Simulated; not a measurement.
# MoS2 (R-3m): one cell, many starting occupations, part 2 of 4

Aim: start the open shells of MoS2 (R-3m) from different occupation matrices at one fixed cell, and see in which states the SCF ends. Cell and atoms stay fixed.

DFT r²SCAN+U (U_eff = 2.5 eV on Mo d), plane waves, PAW. Earlier steps stand in the parts before.

**3. Natural orbitals of the symmetric run, filled by rank**

The COD entry's cell or inner coordinates are ideal or old and differ from later refinements, so a difference from it is no clean test against experiment.

File input.yaml:

```yaml
crystal:
  lattice:
    - [1.58550029, 0.91538902, 6.11499825]
    - [-1.58550029, 0.91538902, 6.11499825]
    - [0.0, -1.83077804, 6.11499825]
  atoms:
    - { symbol: Mo, position: [0.0, 0.0, 0.0], spin: 2.0 }
    - { symbol: S, position: [0.75, 0.75, 0.75] }
    - { symbol: S, position: [0.25, 0.25, 0.25] }
basis:
  ecutwfc: 500
  ecutrho_ratio: 4
kpoints:
  mp_grid: { grid: [7, 7, 7] }
hamiltonian:
  xc: r2scan
  hubbard:
    sites:
      - { site: 0, l: d, u_eff: 2.5, starting_ns: [{ spin: up, occupation_matrix: s0up }, { spin: down, occupation_matrix: s0down }] }
    occupation_matrices:
      s0up:
        matrix:
          - [0.02, 0.0, 0.0, 0.0, 0.0]
          - [0.0, 0.30745, 0.0, 0.0, 0.43641]
          - [0.0, 0.0, 0.30818, 0.43672, 0.0]
          - [0.0, 0.0, 0.43672, 0.68182, 0.0]
          - [0.0, 0.43641, 0.0, 0.0, 0.68255]
      s0down:
        matrix:
          - [0.02, 0.0, 0.0, 0.0, 0.0]
          - [0.0, 0.02, 0.0, 0.0, 0.0]
          - [0.0, 0.0, 0.02, 0.0, 0.0]
          - [0.0, 0.0, 0.0, 0.02, 0.0]
          - [0.0, 0.0, 0.0, 0.0, 0.02]
    ns_hold: { iters: 10 }
scf:
  occupations: { method: gaussian, width: 0.05 }
  lower_state_search: "off"
  max_iter: 150
output:
  forces: true
  stress: true
  eigenvalues: true
  populations: true
  hubbard: { sites: [{ site: 0, l: d }] }
  write_density: true
  write_potential: true
  elf: true
  volumetric_format: npy
magnetization:
  spin_polarized: true
```

The typed matrices are held for 10 cycles.

Run with:

```console
dft run input.yaml --threads 4 --pin off --max-ram 6144MiB --backend cpu --events-out ev --progress --plain --runs-dir out
```

Standard output:

```text
Warning: crystal.symmetry: narrowed to the stabiliser of the occupation matrices — unitary ops 12 → 4; lowered by the specified shell (site 0, l: d); largest admitted image defect 2.2e-16, smallest excluded 5.5e-4 — at a rounding scale rather than a splitting's, so precision (not physics) most likely lowered the group: (i) a fixed point transcribed at too few decimals — re-emit the block at full precision (to 7 decimals or more, rounded to nearest) from a symmetrised source (a converged report's `n_mat` / `n_mat_spinor`) (of a frozen-density pass: in the run whose state it reads); (ii) an ideal-frame block (an integer orbital projector, an idealised texture) on a cell whose axes stand turned off the Cartesian frame, by the skew part of `crystal.lattice` components quoted to fewer than ~8 significant digits (a pasted vc-relax cell, a converted CIF) or by a rigid turn of the whole cell — no re-emission of the block helps: idealise the lattice (type its vectors, and each `position_ang` with them, on the ideal axes at full precision, or, with the positions in fractional coordinates, give it by lengths and angles where the standard orientation, in which the cell is then laid, is the block's frame; more digits alone cure only the first) (of a frozen-density pass: in the run whose state it reads); (iii) or the lowering is deliberate and this small, and then it is physics — the group the occupation matrices admit
Warning: RAYON_NUM_THREADS=4 ignored (pool sized by the plan → 4); use --threads N
basis.fft_grid_basis auto: the FFT boxes are laid along the combinations [[1, -1, 0], [0, 1, 0], [0, -1, 1]] of the cell's own vectors, 3.171, 6.383 and 3.171 Å long. The dense box has 24×48×24 points. Along the cell's own vectors, as sized, it would have 48×48×48, 4.00 times as many. Of the 12 symmetry operations that the crystal satisfies within crystal.symmetry.tolerance (time reversal apart; of a slab, those that keep its plane) the dense box along the cell's own vectors carries 12, and the one as laid loses 8 of those. basis.fft_grid_basis: typed keeps the cell's own vectors: state it where this run's energies or levels are differenced outside the engine with another run's, or held beside a run that keeps those vectors. Those combinations have planes normal to reciprocal vector 3, as the cell's own vectors have. Each planar average written beside output.write_density, output.write_potential has a row for each plane of the box: 24. The volumetric files lie along those combinations, not along the cell's own vectors: a cube or XSF file states them, and fields.json those of NumPy files.
Mo: projections on atomic orbitals take those of the free atom [Ar 3d10] 4s2 4p6 4d5 5s1, of charge +0.00 (hamiltonian.pseudopotentials.projection_atoms); the dataset's partial waves leave at most 6.0e-6 of an orbital's norm unspanned inside its sphere
S: projections on atomic orbitals take those of the free atom [Ne] 3s2 3p4, of charge +0.00 (hamiltonian.pseudopotentials.projection_atoms); the dataset's partial waves leave at most 1.6e-7 of an orbital's norm unspanned inside its sphere
Engine: dft, x86_64-unknown-linux-gnu
Pseudopotentials: kind: paw
Pseudopotential: Mo, paw, valence charge 14, recommended cutoff 500 eV (meta_gga), Mo.paw
Pseudopotential: S, paw, valence charge 6, recommended cutoff 500 eV (meta_gga), S.paw
Functional definition: r2SCAN
  parameter k0 = 0.174
  parameter k1 = 0.065
  parameter a1 = 4.9479
  exchange = r2scan_x(k0 = k0, k1 = k1, a1 = a1)
  correlation = r2scan_c
Crystal: 3 atoms, lattice volume = 53.250 Å³
Basis set: ecut = 500 eV, 1355 PW (Γ), FFT grids on a1−a2, a2, −a2+a3, exchange–correlation on 96×192×96 points (64 copies of the dense FFT grid, shifted against one another)
Bands: 18, of which v1, the nominal top of the filled ones, is band 13 counted from 1 (12 counted from 0)
Symmetry: 4 space group operations
k-points: 100 of 343
Non-local potential: Mo, projectors of the file, l = 0: 3, l = 1: 2, l = 2: 2, l = 3: 1
Non-local potential: S, projectors of the file, l = 0: 2, l = 1: 2, l = 2: 2
PAW form: soft (Blöchl's): semilocal exchange-correlation on the pseudo side does not see the compensation charge
PAW frozen core: Mo, regenerated for the run's functional (the file was generated under x = pbe(κ = 0.804, μ = 0.2195149727645171), c = pbe(β = 0.06672455060314922))
PAW frozen core: S, regenerated for the run's functional (the file was generated under x = pbe(κ = 0.804, μ = 0.2195149727645171), c = pbe(β = 0.06672455060314922))
PAW one-centre angular grid: Mo, 590 points (default); XC on 160 Gauss nodes
PAW one-centre angular grid: S, 302 points (default); XC on 160 Gauss nodes
Initial density: superposition of atomic densities (chi_scale 0.1, normalization cell)
Starting moments: Σ|m| = 2 μB on 1 of 3 sites
Initial wavefunctions: pseudopotential atomic-orbital guess
Functional: x = r2scan, c = r2scan; τ floored in thin density (d = 2e-4 eV/Å³)
SCF iter   1: F=—  HF=-6777.935884 eV  |F-HF|=—  |Δ(HF+E_count)|=         —  Δρ=7.82e-2 (↑7.82e-2 ↓4.05e-2)  dr2=9.84e0  dr2_τ=1.54e-1  dr2_m=5.92e-1  M=1.576 μB ∫|m|=1.612 μB  β_m=0.30  ethr=3.10e-3  ⟨swp⟩=6.1  Hψ=20237  notcnv=0
preconditioner: auto → Kerker (q_TF=auto, 2.421 Å⁻¹)  [metal: Δε(μ)=0.027 eV  Ē_g=10.669 eV  σ=0.050 eV  W_gap=0.30  n_scr=16 (ndim 8)  ℏωp=21.6 eV  f_vac=0.002  D(μ)=0.88/eV (n_scr^D=2)]
spin=Collinear: Kerker preconditioning applied to the charge; magnetization (m = ρ↑ − ρ↓) channel mixes plain (no charge-response kernel on spin).
SCF iter   2: F=—  HF=-6776.662697 eV  |F-HF|=—  |Δ(HF+E_count)|=    1.27e0  Δρ=4.63e-2 (↑4.63e-2 ↓2.81e-2)  dr2=2.88e0  dr2_τ=2.86e-2  dr2_m=2.59e-1  M=1.639 μB ∫|m|=1.689 μB  β_m=0.30  ethr=3.10e-3  ⟨swp⟩=3.3  Hψ=8691  notcnv=0  defer=134  κ⁻¹=1.0e0(r=1)
SCF iter   3: F=—  HF=-6776.295351 eV  |F-HF|=—  |Δ(HF+E_count)|=   3.67e-1  Δρ=2.08e-2 (↑1.66e-2 ↓2.08e-2)  dr2=2.71e-1  dr2_τ=4.49e-2  dr2_m=1.17e-1  M=1.576 μB ∫|m|=1.670 μB  β_m=0.30  ethr=3.10e-3  ⟨swp⟩=3.1  Hψ=7602  notcnv=0  defer=132  κ⁻¹=1.9e-3(r=2)
SCF iter   4: F=—  HF=-6776.477065 eV  |F-HF|=—  |Δ(HF+E_count)|=   1.82e-1  Δρ=2.13e-2 (↑2.13e-2 ↓1.41e-2)  dr2=5.99e-1  dr2_τ=1.10e-2  dr2_m=7.34e-2  M=1.631 μB ∫|m|=1.728 μB  β_m=1.00  ethr=1.04e-3  ⟨swp⟩=3.3  Hψ=8247  notcnv=0  defer=117  κ⁻¹=5.2e-4(r=3)
SCF iter   5: F=—  HF=-6776.459166 eV  |F-HF|=—  |Δ(HF+E_count)|=   1.79e-2  Δρ=3.35e-3 (↑2.28e-3 ↓3.35e-3)  dr2=7.13e-3  dr2_τ=3.72e-3  dr2_m=2.15e-3  M=1.611 μB ∫|m|=1.741 μB  β_m=1.00  ethr=1.04e-3  ⟨swp⟩=2.7  Hψ=7225  notcnv=0  defer=110  κ⁻¹=1.2e-4(r=4)
SCF iter   6: F=—  HF=-6776.460850 eV  |F-HF|=—  |Δ(HF+E_count)|=   1.68e-3  Δρ=1.52e-3 (↑1.21e-3 ↓1.52e-3)  dr2=5.37e-3  dr2_τ=8.19e-5  dr2_m=1.53e-4  M=1.607 μB ∫|m|=1.743 μB  β_m=1.00  ethr=2.74e-5  ⟨swp⟩=2.1  Hψ=7314  notcnv=0  defer=112  κ⁻¹=2.7e-5(r=5)
SCF iter   7: F=—  HF=-6776.460491 eV  |F-HF|=—  |Δ(HF+E_count)|=   3.60e-4  Δρ=1.14e-3 (↑1.14e-3 ↓8.74e-4)  dr2=2.03e-3  dr2_τ=7.59e-5  dr2_m=2.73e-5  M=1.611 μB ∫|m|=1.745 μB  β_m=1.20  ethr=2.07e-5  ⟨swp⟩=2.5  Hψ=6613  notcnv=0  defer=110
Mixer restart at iter 7: flushing history
spin-set hold released at iteration 7 (site moments contracting): the magnetisation degrees of freedom join the quasi-Newton model from the next iteration; the mixer history was flushed
SCF iter   8: F=—  HF=-6776.460052 eV  |F-HF|=—  |Δ(HF+E_count)|=   4.39e-4  Δρ=6.28e-4 (↑6.28e-4 ↓5.50e-4)  dr2=6.25e-4  dr2_τ=1.15e-5  dr2_m=2.77e-6  M=1.610 μB ∫|m|=1.743 μB  β_m=1.20  ethr=7.82e-6  ⟨swp⟩=1.1  Hψ=3632  notcnv=0  defer=110  κ⁻¹=1.0e0(r=1)
SCF iter   9: F=—  HF=-6776.460037 eV  |F-HF|=—  |Δ(HF+E_count)|=   1.48e-5  Δρ=3.04e-4 (↑3.04e-4 ↓2.79e-4)  dr2=2.54e-4  dr2_τ=2.21e-6  dr2_m=2.19e-6  M=1.607 μB ∫|m|=1.738 μB  β_m=1.20  ethr=2.40e-6  ⟨swp⟩=2.4  Hψ=5142  notcnv=0  defer=110  κ⁻¹=6.8e-2(r=2)
[... 7 lines left out ...]
SCF iter  16: F=-6777.929691 eV  HF=-6777.929100 eV  |F-HF|=5.91e-4  |Δ(HF+E_count)|=   3.77e-3  Δρ=2.04e-3 (↑2.04e-3 ↓1.79e-3)  dr2=6.77e-3  dr2_τ=4.83e-5  dr2_m=2.71e-5  M=1.462 μB ∫|m|=1.649 μB  β_m=1.20  ethr=8.46e-8  ⟨swp⟩=3.1  Hψ=8473  notcnv=0  defer=110  κ⁻¹=1.8e-3(r=4)
SCF iter  17: F=-6777.933646 eV  HF=-6777.933417 eV  |F-HF|=2.28e-4  |Δ(HF+E_count)|=   4.32e-3  Δρ=7.01e-4 (↑6.69e-4 ↓7.01e-4)  dr2=9.01e-4  dr2_τ=7.54e-6  dr2_m=2.20e-5  M=1.463 μB ∫|m|=1.648 μB  β_m=1.20  ethr=8.46e-8  ⟨swp⟩=3.7  Hψ=9399  notcnv=0  defer=110  κ⁻¹=5.8e-4(r=5)
SCF iter  18: F=-6777.933994 eV  HF=-6777.933887 eV  |F-HF|=1.07e-4  |Δ(HF+E_count)|=   4.70e-4  Δρ=4.86e-4 (↑4.73e-4 ↓4.86e-4)  dr2=3.45e-4  dr2_τ=6.96e-6  dr2_m=9.27e-7  M=1.461 μB ∫|m|=1.648 μB  β_m=1.20  ethr=8.46e-8  ⟨swp⟩=3.1  Hψ=7542  notcnv=0  defer=110  κ⁻¹=1.2e-4(r=6)
SCF iter  19: F=-6777.934040 eV  HF=-6777.934058 eV  |F-HF|=1.79e-5  |Δ(HF+E_count)|=   1.71e-4  Δρ=2.07e-4 (↑2.07e-4 ↓1.85e-4)  dr2=1.07e-4  dr2_τ=1.90e-6  dr2_m=2.27e-6  M=1.461 μB ∫|m|=1.651 μB  β_m=1.20  ethr=8.46e-8  ⟨swp⟩=2.0  Hψ=6178  notcnv=0  defer=110  κ⁻¹=2.9e-5(r=7)
SCF iter  20: F=-6777.934086 eV  HF=-6777.934082 eV  |F-HF|=3.88e-6  |Δ(HF+E_count)|=   2.45e-5  Δρ=9.63e-5 (↑9.55e-5 ↓9.63e-5)  dr2=1.88e-5  dr2_τ=2.39e-7  dr2_m=2.14e-7  M=1.463 μB ∫|m|=1.653 μB  β_m=1.20  ethr=8.46e-8  ⟨swp⟩=2.0  Hψ=6120  notcnv=0  defer=110  κ⁻¹=9.3e-6(r=8)
SCF iter  21: F=-6777.934087 eV  HF=-6777.934085 eV  |F-HF|=2.55e-6  |Δ(HF+E_count)|=   2.86e-6  Δρ=7.99e-5 (↑7.99e-5 ↓6.04e-5)  dr2=7.61e-6  dr2_τ=1.09e-7  dr2_m=2.20e-7  M=1.463 μB ∫|m|=1.653 μB  β_m=1.20  ethr=7.22e-8  ⟨swp⟩=2.6  Hψ=6007  notcnv=0  defer=110  κ⁻¹=4.7e-6(r=8)
SCF iter  22: F=-6777.934090 eV  HF=-6777.934089 eV  |F-HF|=4.33e-7  |Δ(HF+E_count)|=   4.44e-6  Δρ=4.47e-5 (↑4.47e-5 ↓2.23e-5)  dr2=1.86e-6  dr2_τ=3.54e-8  dr2_m=1.60e-7  M=1.463 μB ∫|m|=1.654 μB  β_m=1.20  ethr=2.93e-8  ⟨swp⟩=2.4  Hψ=6006  notcnv=0  defer=110  κ⁻¹=4.0e-6(r=8)
SCF iter  23: F=-6777.934091 eV  HF=-6777.934091 eV  |F-HF|=3.16e-8  |Δ(HF+E_count)|=   1.75e-6  Δρ=1.83e-5 (↑1.83e-5 ↓1.78e-5)  dr2=1.99e-7  dr2_τ=1.35e-8  dr2_m=7.91e-9  M=1.463 μB ∫|m|=1.654 μB  β_m=1.20  ethr=7.14e-9  ⟨swp⟩=2.0  Hψ=6088  notcnv=0  defer=110  κ⁻¹=1.4e-5(r=8)
SCF iter  24: F=-6777.934091 eV  HF=-6777.934091 eV  |F-HF|=8.94e-8  |Δ(HF+E_count)|=   3.42e-8  Δρ=1.31e-5 (↑1.31e-5 ↓1.29e-5)  dr2=1.04e-7  dr2_τ=7.86e-9  dr2_m=2.45e-9  M=1.463 μB ∫|m|=1.654 μB  β_m=1.20  ethr=3.85e-10  ⟨swp⟩=13.3  Hψ=27898  notcnv=0  κ⁻¹=5.8e-6(r=8)
SCF iter  25: F=-6777.934091 eV  HF=-6777.934091 eV  |F-HF|=9.57e-9  |Δ(HF+E_count)|=   1.63e-7  Δρ=3.66e-6 (↑3.51e-6 ↓3.66e-6)  dr2=1.18e-8  dr2_τ=4.69e-10  dr2_m=9.07e-10  M=1.463 μB ∫|m|=1.654 μB  ethr=3.85e-10  ⟨swp⟩=9.9  Hψ=25016  notcnv=0
SCF 1 converged in 25 iterations: F = -6777.934091 eV  dr2 = 1.18e-8
this state was not tested for a lower state beside it, because the mixer in use, unlike msr1, does not test its closes by its own steps (another_mixer; see scf.mixing.algorithm and scf.lower_state_search)
SCF converged after 25 iterations
Magnetization: 1.4633 μB (13.7317 up, 12.2683 down)
Absolute magnetization: 1.6543 μB (∫|ρ↑−ρ↓|, with the PAW one-centre terms)
Spin contamination: 0.1132 ħ² per cell (⟨S²⟩ above its minimum at these occupations)
Per-site moments (μB) at R_I (Å): [(1.0851560370457634, 0.9838642517170558), (-0.015561824455854285, 0.9838642517170562), (-0.015561824455854294, 0.9838642517170558)]
Free energy (F): -6777.934091 eV
Harris-Foulkes:  -6777.934091 eV  (|F-HF|=9.57e-9)
Internal energy: -6777.932192 eV  (E = F + TS)
E sigma→0 (E₀):  -6777.933141 eV
Entropy (-TS):   -0.001900 eV (-0.633 meV/atom)
Fermi energy:    10.896645 eV
--- Per-component energies (eV) ---
  E_band       = -172.807981
  E_kinetic    = 660.158359
  E_local      = -1978.994662  (includes V_loc(G=0)·N_el)
  E_nonlocal   = 200.477089
  E_hartree    = 762.007834
  E_xc         = -363.963448
  E_vxc        = -447.680702  (∫ρ·V_xc dr)
  E_hubbard    = 2.625441  (on-site DFT+U / exact-exchange correction)
  E_vhub       = -1.072199  (the Hubbard potential's part of the band-sum identity)
  E_paw        = -4436.862016  (= ΣΔE_a)
  E_vpaw       = -155.444606  (= ΣTr[D̂ρ^β])
  E_aug_tail   = 0.000008  (compensation charges beyond the density's cutoff)
  E_vtau       = 25.736328  (kinetic-family band-sum trace: ∫τ·v_τ [+ j·A + Jᵃ·Aᵃ] dr)
  E_ewald      = -1622.940059
  E_core_change = -0.440737  (= ΣΔE_core)
  E_smearing   = -0.001900  (= −TS)
  E_closure    = 0.000000  (closes the sum)
  Σ components = -6777.934091   (vs F -6777.934091, Δ=0.00e0)
--- Specified on-site occupations, and those of the state reported ---
  electrons in the specified blocks: 2.1000 specified, 5.0586 found
  site 0 (l=d) ↑: largest change of an orbital's occupation 0.5019; electrons 2.0000 specified, 3.2699 found; spectral distance 0.8667
  site 0 (l=d) ↓: largest change of an orbital's occupation 0.4297; electrons 0.1000 specified, 1.7887 found; spectral distance 0.7753
--- Forces (eV/Å), atoms counted from 1 ---
  atom   1  Mo     0.00000000     0.00000000     0.00000000
  atom   2  S      0.00000000    -0.00000768     1.02453265
  atom   3  S      0.00000000     0.00000768    -1.02453265
  max |Σ_I F_I| component: 0.00e0 eV/Å
--- Stress (GPa, compression-positive) ---
       17.048574       0.000000       0.000000
        0.000000      17.048762      -0.000079
        0.000000      -0.000065      10.068600
  P = ⅓ Tr σ = 14.7220 GPa (147.220 kbar)
--- Band table (eV; the first three rows and the last of 200) ---
  k-point 0 ↑: bands = ["-53.0503", "-26.5184", "-26.3785", "-26.3785", "-4.7720", "-3.0520", "3.6275", "6.3004", "6.3004", "8.5981", "8.5981", "9.1985", "9.4359", "10.8447", "10.8447", "14.6021", "14.6021", "17.6209"]
  k-point 1 ↑: bands = ["-53.0422", "-26.5025", "-26.4584", "-26.3969", "-4.4279", "-3.0044", "4.0537", "5.7059", "6.6016", "7.6139", "8.0813", "9.1290", "9.6247", "10.7765", "11.2072", "13.9327", "14.4134", "18.8091"]
  k-point 2 ↑: bands = ["-53.0248", "-26.6344", "-26.4658", "-26.4376", "-3.5967", "-2.8172", "4.4465", "5.3824", "5.9767", "6.6947", "8.1419", "8.5145", "8.7203", "11.2318", "11.4226", "14.3790", "14.3954", "18.3617"]
  k-point 99 ↓: bands = ["-51.9039", "-25.5901", "-24.9699", "-24.9060", "-4.1700", "-3.3937", "5.5647", "5.9062", "7.2228", "8.2751", "8.7193", "9.7773", "11.3659", "12.5564", "12.6670", "14.3006", "14.9944", "18.9158"]
Occupation matrices written to <dir>
--- Löwdin populations: 3 sites ---
  site symbol       q [e]    m [muB]
     0     Mo     13.5453     1.4919
     1      S      6.1316    -0.0186
     2      S      6.1316    -0.0186
  spilling = 0.007368 (of n_electrons = 26.000000)
--- Occupation matrices: 1 shell (run DFT+U table (all-electron-ortho-atomic); ε = 1.07e-2) ---
  Mo0 d_4D: site group D3d (-3m)
  Mo0 d_4D up     Tr n = 3.2699  λ = 0.509 0.509 0.522 0.865 0.865  [2× xz 0.36 Eg(1.00) | z2 1.00 A1g(1.00) | 2× xy 0.36 Eg(1.00)]
  Mo0 d_4D dn     Tr n = 1.7887  λ = 0.276 0.276 0.338 0.450 0.450  [2× xy 0.40 Eg(1.00) | z2 1.00 A1g(1.00) | 2× xz 0.40 Eg(1.00)]
  specified occupation → Mo0 d_4D up: matrix, ‖Δ‖_F = 0.8672, Tr Δ = -1.2699, displaced = 0.8448, d_λ = 0.8667; orbital distance = 0.0496
  specified occupation → Mo0 d_4D dn: matrix, ‖Δ‖_F = 0.7753, Tr Δ = -1.6887, displaced = 0.8444, d_λ = 0.7753; orbital distance = 0.0000
  Tr n, λ and their labels are of the run-group-symmetrised matrices; stabiliser: 12 of 24 elements of G0×{1,Θ} (closed), max defect 6.0e-6 at τ = 2.3e-3
```

Wall time 7.1 s (4 threads of AMD EPYC 9B45 (Zen 5), shared host); peak memory 0.74 GiB.

Result: no gap, pressure 14.7 GPa, moments in spheres Mo 1.09 μB, largest force component 1.02 eV/Å, 4 symmetry operations imposed.

How the shells are filled (orbitals counted by the eigenvalues of the occupation matrices):

```tsv
shell	channel	electrons	over 0.8	0.2 to 0.8	under 0.2
Mo 4d (atom 1)	up	3.27	2	3	0
Mo 4d (atom 1)	down	1.79	0	5	0
```

Axes a, b and c in the maps are those of this run's conventional cell (a, b, c = 3.171, 3.171, 18.345 Å).

Density in a lattice plane of the grid's cell (edges 3.17 and 18.34 Å, at 0.000 of the third edge), which holds Mo and S.

Ten even steps from ' ' (-0.03 e/Å³) to '@' (6.18 e/Å³):
```
..          
            
            
..          
  ..      ..
..          
      ..    
      ..    
            
            
            
      ..    
      ..    
..          
  ..      ..
..          
            
            
..          
@@##      ##
```
Columns run along the first of these edges and rows up along the second, over one cell in 6 and 20 even steps from the bottom left corner. Atoms in the plane (fractional): Mo at (0.00, 0.00), S at (0.00, 0.75), S at (0.00, 0.25).

ELF in the same plane.

Ten even steps from ' ' (0.01) to '@' (0.93):
```
--::++##++::
  ::##%%##::
    ..--..  
@@@@==  ==@@
  **##..##**
####::::::##
......::....
  ::##%%##::
  ..**%%**..
            
  ..**%%**..
  ::##%%##::
......::....
####::::::##
  **##..##**
@@@@==  ==@@
    ..--..  
  ::##%%##::
--::++##++::
::##::::::##
```
Columns run along the first of these edges and rows up along the second, over one cell in 6 and 20 even steps from the bottom left corner. Atoms in the plane (fractional): Mo at (0.00, 0.00), S at (0.00, 0.75), S at (0.00, 0.25).

Both are smooth fields of the valence electrons: close to the nuclei they are not physical.

Spin density (up less down) in a lattice plane of the grid's cell (edges 3.17 and 18.34 Å, at 0.000 of the third edge), which holds Mo and S.

Values in e/Å³, 12 rows by 6 columns:
```
 0.01  0.01  0.00 -0.02  0.00  0.01
 0.00  0.00  0.00  0.00  0.00  0.00
 0.00 -0.02 -0.01  0.00 -0.01 -0.02
 0.00  0.03  0.11  0.19  0.11  0.03
 0.00  0.00  0.00  0.00  0.00  0.00
 0.00  0.00  0.00  0.00  0.00  0.00
 0.00  0.00  0.00  0.00  0.00  0.00
 0.00  0.03  0.11  0.19  0.11  0.03
 0.00 -0.02 -0.01  0.00 -0.01 -0.02
 0.00  0.00  0.00  0.00  0.00  0.00
 0.01  0.01  0.00 -0.02  0.00  0.01
 0.37  0.43  0.12  0.03  0.12  0.43
```
Columns run along the first of these edges and rows up along the second, over one cell in 6 and 12 even steps from the bottom left corner. Atoms in the plane (fractional): Mo at (0.00, 0.00), S at (0.00, 0.75), S at (0.00, 0.25).

Maxima of ELF outside the ion cores: 0.93 beside S, off the lines to its neighbours, 0.9 Å from S; 0.86 on the S–Mo line, 0.8 Å from S.

(Continued in part 3 of 4.)
